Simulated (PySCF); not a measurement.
**Au(PH3)Cl (AuClH₃P): fields and orbitals**

Aim: take Au(PH3)Cl (AuClH₃P) and see where an electron leaves and enters and compute its lowest excited states.

Computed with PySCF 2.14.0. Level: levels as typed in each script, gas phase, geometry from GFN2-xTB.

**1. Starting geometry**

6 atoms, charge 0, spin multiplicity 1.

Bond lengths: Au1–P2 2.254 Å, Au1–Cl6 2.250 Å, P2–H3 1.374 Å, P2–H4 1.375 Å, P2–H5 1.378 Å. Angles: P2–Au1–Cl6 179.8°, Au1–P2–H3 120.7°, Au1–P2–H4 120.7°, Au1–P2–H5 120.4°, H3–P2–H4 96.5°, H3–P2–H5 96.4°, H4–P2–H5 96.3°.

As a file:

```xyz
6
charge 0, multiplicity 1
Au    0.0387   -0.0014    0.0000
P    -2.2148    0.0034    0.0000
H    -2.9148    0.7172   -0.9428
H    -2.9148    0.4588    1.0921
H    -2.9151   -1.1744   -0.1492
Cl    2.2885    0.0032    0.0000
```

**2. Removing and adding an electron (PBE/def2-svpd)**

Contents of input.py:

```python
import numpy as np
from pyscf import gto, scf, dft
from pyscf.scf import atom_ks, atom_hf
from scipy.linalg import block_diag

def solve(mol, dm0=None, hcore=None):
    mf = (dft.UKS if mol.spin else dft.RKS)(mol, xc='pbe')
    mf.grids.level = 3
    mf = mf.density_fit(auxbasis='def2-universal-jkfit')
    mf.conv_tol, mf.max_cycle = 1e-8, 80
    if hcore is not None:
        mf.get_hcore = lambda *args: hcore
    mf.kernel(dm0)
    if not mf.converged:
        mf = mf.newton().run(mf.mo_coeff, mf.mo_occ, max_cycle=30)
    assert mf.converged, 'SCF not converged'
    return mf

mol = gto.M(atom='''
Au     0.03875    -0.00135     0.00000
P     -2.21477     0.00344    -0.00001
H     -2.91478     0.71719    -0.94285
H     -2.91481     0.45878     1.09214
H     -2.91514    -1.17437    -0.14915
Cl     2.28852     0.00316     0.00000
''', basis='def2-svpd', ecp={'Au': 'def2-svpd'}, charge=0, spin=0, verbose=4)
mf = solve(mol)
out = dict(e0=mf.e_tot, dm0=mf.make_rdm1(), c=mf.mo_coeff, occ=mf.mo_occ, eps=mf.mo_energy)
for name, dq, spin in [('cation', 1, 1), ('anion', -1, 1)]:
    ion = mol.copy().set(charge=mol.charge + dq, spin=spin).build()
    mi = solve(ion)
    if spin and dq > 0 and mol.nao < 130:
        c, _, stable, _ = mi.stability(return_status=True)
        if not stable:
            mi = solve(ion, mi.make_rdm1(c, mi.mo_occ))
    print(name, 'vertical energy change / eV', (mi.e_tot - mf.e_tot) * 27.211386)
    out.update({'e_' + name: mi.e_tot, 'dm_' + name: mi.make_rdm1(), 's2_' + name: mi.spin_square()[0], 'eps_' + name: mi.mo_energy, 'occ_' + name: mi.mo_occ})
# spherically averaged free atoms, for the promolecule
atom_ks.AtomSphAverageRKS.init_guess_by_vsap = lambda self, mol=None: self.init_guess_by_minao(mol)  # core potentials
atm = atom_ks.get_atm_nrks(mol, xc='pbe')
pro = block_diag(*[(atm[a[0]][2] * atm[a[0]][3]) @ atm[a[0]][2].T for a in mol._atom])
np.savez('result.npz', pro=pro, **out)
```

Launch:

```sh
$ OMP_NUM_THREADS=1 python input.py
```

Standard output:

```text
[ENV] PYSCF_TMPDIR <dir>
[ENV] PYSCF_MAX_MEMORY 1375
[INPUT] verbose = 4
[INPUT] num. atoms = 6
[INPUT] num. electrons = 54
[INPUT] charge = 0
[INPUT] spin (= nelec alpha-beta = 2S) = 0
[INPUT] symmetry False subgroup None
[INPUT] Mole.unit = angstrom
[INPUT] Symbol           X                Y                Z      unit          X                Y                Z       unit  Magmom
[INPUT]  1 Au     0.038750000000  -0.001350000000   0.000000000000 AA    0.073226887327  -0.002551130268   0.000000000000 Bohr   0.0
[INPUT]  2 P     -2.214770000000   0.003440000000  -0.000010000000 AA   -4.185308728903   0.006500657869  -0.000018897261 Bohr   0.0
[INPUT]  3 H     -2.914780000000   0.717190000000  -0.942850000000 AA   -5.508135913360   1.355292679277  -1.781728276546 Bohr   0.0
[INPUT]  4 H     -2.914810000000   0.458780000000   1.092140000000 AA   -5.508192605143   0.866968551428   2.063845489682 Bohr   0.0
[INPUT]  5 H     -2.915140000000  -1.174370000000  -0.149150000000 AA   -5.508816214765  -2.219237668905  -0.281852651479 Bohr   0.0
[INPUT]  6 Cl     2.288520000000   0.003160000000   0.000000000000 AA    4.324676030590   0.005971534554   0.000000000000 Bohr   0.0

nuclear repulsion = 205.481020934492
number of shells = 46
number of NR pGTOs = 177
number of NR cGTOs = 110
basis = def2-svpd
ecp = {'Au': 'def2-svpd'}

******** <class 'pyscf.df.df_jk.DFRKS'> ********
method = DFRKS
initial guess = minao
damping factor = 0
level_shift factor = 0
DIIS = <class 'pyscf.scf.diis.CDIIS'>
diis_start_cycle = 1
diis_space = 8
diis_damp = 0
SCF conv_tol = 1e-08
SCF conv_tol_grad = None
SCF max_cycles = 80
direct_scf = False
XC library pyscf.dft.libxc version 7.0.0
    S. Lehtola, C. Steigemann, M. J.T. Oliveira, and M. A.L. Marques.,  SoftwareX 7, 1–5 (2018)
XC functionals = pbe
    J. P. Perdew, K. Burke, and M. Ernzerhof.,  Phys. Rev. Lett. 77, 3865 (1996)
    J. P. Perdew, K. Burke, and M. Ernzerhof.,  Phys. Rev. Lett. 78, 1396 (1997)
    J. P. Perdew, K. Burke, and M. Ernzerhof.,  Phys. Rev. Lett. 77, 3865 (1996)
    J. P. Perdew, K. Burke, and M. Ernzerhof.,  Phys. Rev. Lett. 78, 1396 (1997)
radial grids:
    Treutler-Ahlrichs [JCP 102, 346 (1995); DOI:10.1063/1.469408] (M4) radial grids

becke partition: Becke, JCP 88, 2547 (1988); DOI:10.1063/1.454033
pruning grids: <function nwchem_prune at 0xfcc86a597600>
grids dens level: 3
symmetrized grids: False
atomic radii adjust function: <function treutler_atomic_radii_adjust at 0xfcc86a5d4540>
small_rho_cutoff = 0
Set gradient conv threshold to 0.0001
Initial guess from minao.
tot grids = 91792
init E= -927.012273920238
[... the frontier-level lines of each cycle are left out ...]
cycle= 1 E= -937.17669289297  delta_E= -10.2  |g|=  2.2  |ddm|= 11.3


cycle= 2 E= -909.110000028878  delta_E= 28.1  |g|= 6.14  |ddm|= 67.4
cycle= 3 E= -937.924182871053  delta_E= -28.8  |g|= 1.31  |ddm|= 67.2
cycle= 4 E= -937.977355700744  delta_E= -0.0532  |g|= 1.46  |ddm|= 3.21
cycle= 5 E= -938.530890718744  delta_E= -0.554  |g|= 0.46  |ddm|= 2.49
cycle= 6 E= -938.589930805265  delta_E= -0.059  |g|= 0.169  |ddm|= 0.964
cycle= 7 E= -938.59759094629  delta_E= -0.00766  |g|= 0.0291  |ddm|= 0.273
cycle= 8 E= -938.59781890442  delta_E= -0.000228  |g|= 0.00773  |ddm|= 0.0486
cycle= 9 E= -938.597842330048  delta_E= -2.34e-05  |g|= 0.00236  |ddm|= 0.0149
cycle= 10 E= -938.597843424697  delta_E= -1.09e-06  |g|= 0.00064  |ddm|= 0.00311
cycle= 11 E= -938.597843515821  delta_E= -9.11e-08  |g|= 0.000156  |ddm|= 0.00089
cycle= 12 E= -938.597843520909  delta_E= -5.09e-09  |g|= 4.27e-05  |ddm|= 0.000189
Extra cycle  E= -938.597843519906  delta_E= 1e-09  |g|= 7.63e-05  |ddm|= 0.000152
converged SCF energy = -938.597843519906

******** <class 'pyscf.df.df_jk.DFUKS'> ********
method = DFUKS
initial guess = minao
damping factor = 0
level_shift factor = 0
DIIS = <class 'pyscf.scf.diis.CDIIS'>
diis_start_cycle = 1
diis_space = 8
diis_damp = 0
SCF conv_tol = 1e-08
SCF conv_tol_grad = None
SCF max_cycles = 80
direct_scf = False
number electrons alpha = 27  beta = 26
XC library pyscf.dft.libxc version 7.0.0
    S. Lehtola, C. Steigemann, M. J.T. Oliveira, and M. A.L. Marques.,  SoftwareX 7, 1–5 (2018)
XC functionals = pbe
    J. P. Perdew, K. Burke, and M. Ernzerhof.,  Phys. Rev. Lett. 77, 3865 (1996)
    J. P. Perdew, K. Burke, and M. Ernzerhof.,  Phys. Rev. Lett. 78, 1396 (1997)
    J. P. Perdew, K. Burke, and M. Ernzerhof.,  Phys. Rev. Lett. 77, 3865 (1996)
    J. P. Perdew, K. Burke, and M. Ernzerhof.,  Phys. Rev. Lett. 78, 1396 (1997)
radial grids:
    Treutler-Ahlrichs [JCP 102, 346 (1995); DOI:10.1063/1.469408] (M4) radial grids

becke partition: Becke, JCP 88, 2547 (1988); DOI:10.1063/1.454033
pruning grids: <function nwchem_prune at 0xfcc86a597600>
grids dens level: 3
symmetrized grids: False
atomic radii adjust function: <function treutler_atomic_radii_adjust at 0xfcc86a5d4540>
small_rho_cutoff = 0
Set gradient conv threshold to 0.0001
tot grids = 91792
init E= -927.012273920238



cycle= 1 E= -936.837297544785  delta_E= -9.83  |g|= 1.56  |ddm|=    8
cycle= 2 E= -911.783872608971  delta_E= 25.1  |g|= 4.24  |ddm|=   33



cycle= 3 E= -936.98443655056  delta_E= -25.2  |g|= 1.18  |ddm|= 32.8
cycle= 4 E= -937.347433057858  delta_E= -0.363  |g|=  1.2  |ddm|= 2.54
cycle= 5 E= -938.128530362177  delta_E= -0.781  |g|= 0.349  |ddm|= 2.25
cycle= 6 E= -938.141574386988  delta_E= -0.013  |g|= 0.378  |ddm|= 1.54
...
SCF max_cycles = 50
direct_scf = True
direct_scf_tol = 1e-13
XC library pyscf.dft.libxc version 7.0.0
    S. Lehtola, C. Steigemann, M. J.T. Oliveira, and M. A.L. Marques.,  SoftwareX 7, 1–5 (2018)
XC functionals = pbe
    J. P. Perdew, K. Burke, and M. Ernzerhof.,  Phys. Rev. Lett. 77, 3865 (1996)
    J. P. Perdew, K. Burke, and M. Ernzerhof.,  Phys. Rev. Lett. 78, 1396 (1997)
    J. P. Perdew, K. Burke, and M. Ernzerhof.,  Phys. Rev. Lett. 77, 3865 (1996)
    J. P. Perdew, K. Burke, and M. Ernzerhof.,  Phys. Rev. Lett. 78, 1396 (1997)
radial grids:
    Treutler-Ahlrichs [JCP 102, 346 (1995); DOI:10.1063/1.469408] (M4) radial grids

becke partition: Becke, JCP 88, 2547 (1988); DOI:10.1063/1.454033
pruning grids: <function nwchem_prune at 0xfcc86a597600>
grids dens level: 3
symmetrized grids: False
atomic radii adjust function: <function treutler_atomic_radii_adjust at 0xfcc86a5d4540>
User specified grid scheme (100, 434)
small_rho_cutoff = 0
Set gradient conv threshold to 3.16228e-05
tot grids = 24312
init E= 81.3386620751636
cycle= 1 E= 70.4010974518868  delta_E= -10.9  |g|=    0  |ddm|= 9.44
cycle= 2 E= 72.0340815504918  delta_E= 1.63  |g|=    0  |ddm|= 4.98
cycle= 3 E= 69.8133180686008  delta_E= -2.22  |g|=    0  |ddm|= 2.21
cycle= 4 E= 69.8424748774017  delta_E= 0.0292  |g|=    0  |ddm|= 1.28
cycle= 5 E= 69.7486511409599  delta_E= -0.0938  |g|=    0  |ddm|= 0.688
cycle= 6 E= 69.7498713134863  delta_E= 0.00122  |g|=    0  |ddm|= 0.184
cycle= 7 E= 69.7476287603745  delta_E= -0.00224  |g|=    0  |ddm|= 0.0916
cycle= 8 E= 69.7476864081292  delta_E= 5.76e-05  |g|=    0  |ddm|= 0.0412
cycle= 9 E= 69.7475764534245  delta_E= -0.00011  |g|=    0  |ddm|= 0.0207
cycle= 10 E= 69.7475792131978  delta_E= 2.76e-06  |g|=    0  |ddm|= 0.00897
cycle= 11 E= 69.7475739943999  delta_E= -5.22e-06  |g|=    0  |ddm|= 0.00448
cycle= 12 E= 69.7475741261518  delta_E= 1.32e-07  |g|=    0  |ddm|= 0.00196
cycle= 13 E= 69.7475738765425  delta_E= -2.5e-07  |g|=    0  |ddm|= 0.000981
cycle= 14 E= 69.7475738828346  delta_E= 6.29e-09  |g|=    0  |ddm|= 0.000429
cycle= 15 E= 69.7475738706373  delta_E= -1.22e-08  |g|=    0  |ddm|= 0.000251
cycle= 16 E= 69.7475738706399  delta_E= 2.61e-12  |g|=    0  |ddm|= 6.77e-06
Extra cycle  E= 69.7475738706445  delta_E= 4.55e-12  |g|=    0  |ddm|= 1.16e-05
Atomic HF for atom  Au  converged. SCF energy = 69.7475738706445

******** <class 'pyscf.scf.atom_ks.AtomSphAverageRKS'> ********
method = AtomSphAverageRKS
initial guess = vsap
damping factor = 0
level_shift factor = 0
diis_start_cycle = 1
diis_space = 12
SCF conv_tol = 1e-09
SCF conv_tol_grad = None
SCF max_cycles = 50
direct_scf = True
direct_scf_tol = 1e-13
XC library pyscf.dft.libxc version 7.0.0
    S. Lehtola, C. Steigemann, M. J.T. Oliveira, and M. A.L. Marques.,  SoftwareX 7, 1–5 (2018)
XC functionals = pbe
    J. P. Perdew, K. Burke, and M. Ernzerhof.,  Phys. Rev. Lett. 77, 3865 (1996)
    J. P. Perdew, K. Burke, and M. Ernzerhof.,  Phys. Rev. Lett. 78, 1396 (1997)
    J. P. Perdew, K. Burke, and M. Ernzerhof.,  Phys. Rev. Lett. 77, 3865 (1996)
    J. P. Perdew, K. Burke, and M. Ernzerhof.,  Phys. Rev. Lett. 78, 1396 (1997)
radial grids:
    Treutler-Ahlrichs [JCP 102, 346 (1995); DOI:10.1063/1.469408] (M4) radial grids

becke partition: Becke, JCP 88, 2547 (1988); DOI:10.1063/1.454033
pruning grids: <function nwchem_prune at 0xfcc86a597600>
grids dens level: 3
symmetrized grids: False
atomic radii adjust function: <function treutler_atomic_radii_adjust at 0xfcc86a5d4540>
User specified grid scheme (100, 434)
small_rho_cutoff = 0
Set gradient conv threshold to 3.16228e-05
tot grids = 24272
init E= -135.40741695048
cycle= 1 E= -135.436923424157  delta_E= -0.0295  |g|=    0  |ddm|= 0.335
cycle= 2 E= -135.437112591685  delta_E= -0.000189  |g|=    0  |ddm|= 0.0951
cycle= 3 E= -135.437145339473  delta_E= -3.27e-05  |g|=    0  |ddm|= 0.0429
cycle= 4 E= -135.437155583253  delta_E= -1.02e-05  |g|=    0  |ddm|= 0.021
cycle= 5 E= -135.437157444721  delta_E= -1.86e-06  |g|=    0  |ddm|= 0.01
cycle= 6 E= -135.43715806103  delta_E= -6.16e-07  |g|=    0  |ddm|= 0.005
cycle= 7 E= -135.437158160598  delta_E= -9.96e-08  |g|=    0  |ddm|= 0.00231
cycle= 8 E= -135.437158193558  delta_E= -3.3e-08  |g|=    0  |ddm|= 0.00116
cycle= 9 E= -135.437158198883  delta_E= -5.33e-09  |g|=    0  |ddm|= 0.000534
cycle= 10 E= -135.437158200646  delta_E= -1.76e-09  |g|=    0  |ddm|= 0.000267
cycle= 11 E= -135.437158201031  delta_E= -3.85e-10  |g|=    0  |ddm|= 6.49e-05
Extra cycle  E= -135.437158201042  delta_E= -1.09e-11  |g|=    0  |ddm|= 2.37e-05
Atomic HF for atom  P  converged. SCF energy = -135.437158201042

******** <class 'pyscf.scf.atom_ks.AtomSphAverageRKS'> ********
method = AtomSphAverageRKS
initial guess = vsap
damping factor = 0
level_shift factor = 0
diis_start_cycle = 1
diis_space = 12
SCF conv_tol = 1e-09
SCF conv_tol_grad = None
SCF max_cycles = 50
direct_scf = True
direct_scf_tol = 1e-13
XC library pyscf.dft.libxc version 7.0.0
    S. Lehtola, C. Steigemann, M. J.T. Oliveira, and M. A.L. Marques.,  SoftwareX 7, 1–5 (2018)
XC functionals = pbe
    J. P. Perdew, K. Burke, and M. Ernzerhof.,  Phys. Rev. Lett. 77, 3865 (1996)
    J. P. Perdew, K. Burke, and M. Ernzerhof.,  Phys. Rev. Lett. 78, 1396 (1997)
    J. P. Perdew, K. Burke, and M. Ernzerhof.,  Phys. Rev. Lett. 77, 3865 (1996)
    J. P. Perdew, K. Burke, and M. Ernzerhof.,  Phys. Rev. Lett. 78, 1396 (1997)
radial grids:
    Treutler-Ahlrichs [JCP 102, 346 (1995); DOI:10.1063/1.469408] (M4) radial grids

becke partition: Becke, JCP 88, 2547 (1988); DOI:10.1063/1.454033
pruning grids: <function nwchem_prune at 0xfcc86a597600>
grids dens level: 3
symmetrized grids: False
atomic radii adjust function: <function treutler_atomic_radii_adjust at 0xfcc86a5d4540>
User specified grid scheme (100, 434)
small_rho_cutoff = 0
Set gradient conv threshold to 3.16228e-05
tot grids = 26240
init E= 205.034081130656
cycle= 1 E= 205.024237959372  delta_E= -0.00984  |g|=    0  |ddm|= 0.261
cycle= 2 E= 205.02398126238  delta_E= -0.000257  |g|=    0  |ddm|= 0.0417
cycle= 3 E= 205.023975895172  delta_E= -5.37e-06  |g|=    0  |ddm|= 0.00605
cycle= 4 E= 205.023975776378  delta_E= -1.19e-07  |g|=    0  |ddm|= 0.0009
cycle= 5 E= 205.023975773769  delta_E= -2.61e-09  |g|=    0  |ddm|= 0.000133
cycle= 6 E= 205.023975773721  delta_E= -4.83e-11  |g|=    0  |ddm|= 9.97e-06
Extra cycle  E= 205.023975773711  delta_E= -1.02e-11  |g|=    0  |ddm|= 8.33e-06
Atomic HF for atom  H  converged. SCF energy = 205.023975773711

******** <class 'pyscf.scf.atom_ks.AtomSphAverageRKS'> ********
method = AtomSphAverageRKS
initial guess = vsap
damping factor = 0
level_shift factor = 0
diis_start_cycle = 1
diis_space = 12
SCF conv_tol = 1e-09
SCF conv_tol_grad = None
SCF max_cycles = 50
direct_scf = True
direct_scf_tol = 1e-13
XC library pyscf.dft.libxc version 7.0.0
    S. Lehtola, C. Steigemann, M. J.T. Oliveira, and M. A.L. Marques.,  SoftwareX 7, 1–5 (2018)
XC functionals = pbe
    J. P. Perdew, K. Burke, and M. Ernzerhof.,  Phys. Rev. Lett. 77, 3865 (1996)
    J. P. Perdew, K. Burke, and M. Ernzerhof.,  Phys. Rev. Lett. 78, 1396 (1997)
    J. P. Perdew, K. Burke, and M. Ernzerhof.,  Phys. Rev. Lett. 77, 3865 (1996)
    J. P. Perdew, K. Burke, and M. Ernzerhof.,  Phys. Rev. Lett. 78, 1396 (1997)
radial grids:
    Treutler-Ahlrichs [JCP 102, 346 (1995); DOI:10.1063/1.469408] (M4) radial grids

becke partition: Becke, JCP 88, 2547 (1988); DOI:10.1063/1.454033
pruning grids: <function nwchem_prune at 0xfcc86a597600>
grids dens level: 3
symmetrized grids: False
atomic radii adjust function: <function treutler_atomic_radii_adjust at 0xfcc86a5d4540>
User specified grid scheme (100, 434)
small_rho_cutoff = 0
Set gradient conv threshold to 3.16228e-05
tot grids = 23744
init E= -254.282205535724
cycle= 1 E= -254.315487612031  delta_E= -0.0333  |g|=    0  |ddm|= 0.152
cycle= 2 E= -254.315533795731  delta_E= -4.62e-05  |g|=    0  |ddm|= 0.0195
cycle= 3 E= -254.315537596013  delta_E= -3.8e-06  |g|=    0  |ddm|= 0.0155
cycle= 4 E= -254.315546592614  delta_E= -9e-06  |g|=    0  |ddm|= 0.0081
cycle= 5 E= -254.315546620117  delta_E= -2.75e-08  |g|=    0  |ddm|= 0.00145
cycle= 6 E= -254.31554669277  delta_E= -7.27e-08  |g|=    0  |ddm|= 0.000719
cycle= 7 E= -254.315546692923  delta_E= -1.53e-10  |g|=    0  |ddm|= 0.000107
Extra cycle  E= -254.315546693035  delta_E= -1.12e-10  |g|=    0  |ddm|= 9.2e-05
Atomic HF for atom  Cl  converged. SCF energy = -254.315546693035
```

Run time: 83 s. Hardware: 1 thread of Arm Neoverse V2, shared host; peak memory 0.51 GiB.

The free atoms at the end serve only for the promolecule density; their printed energies are not used.

(Continued in part 2 of 2.)
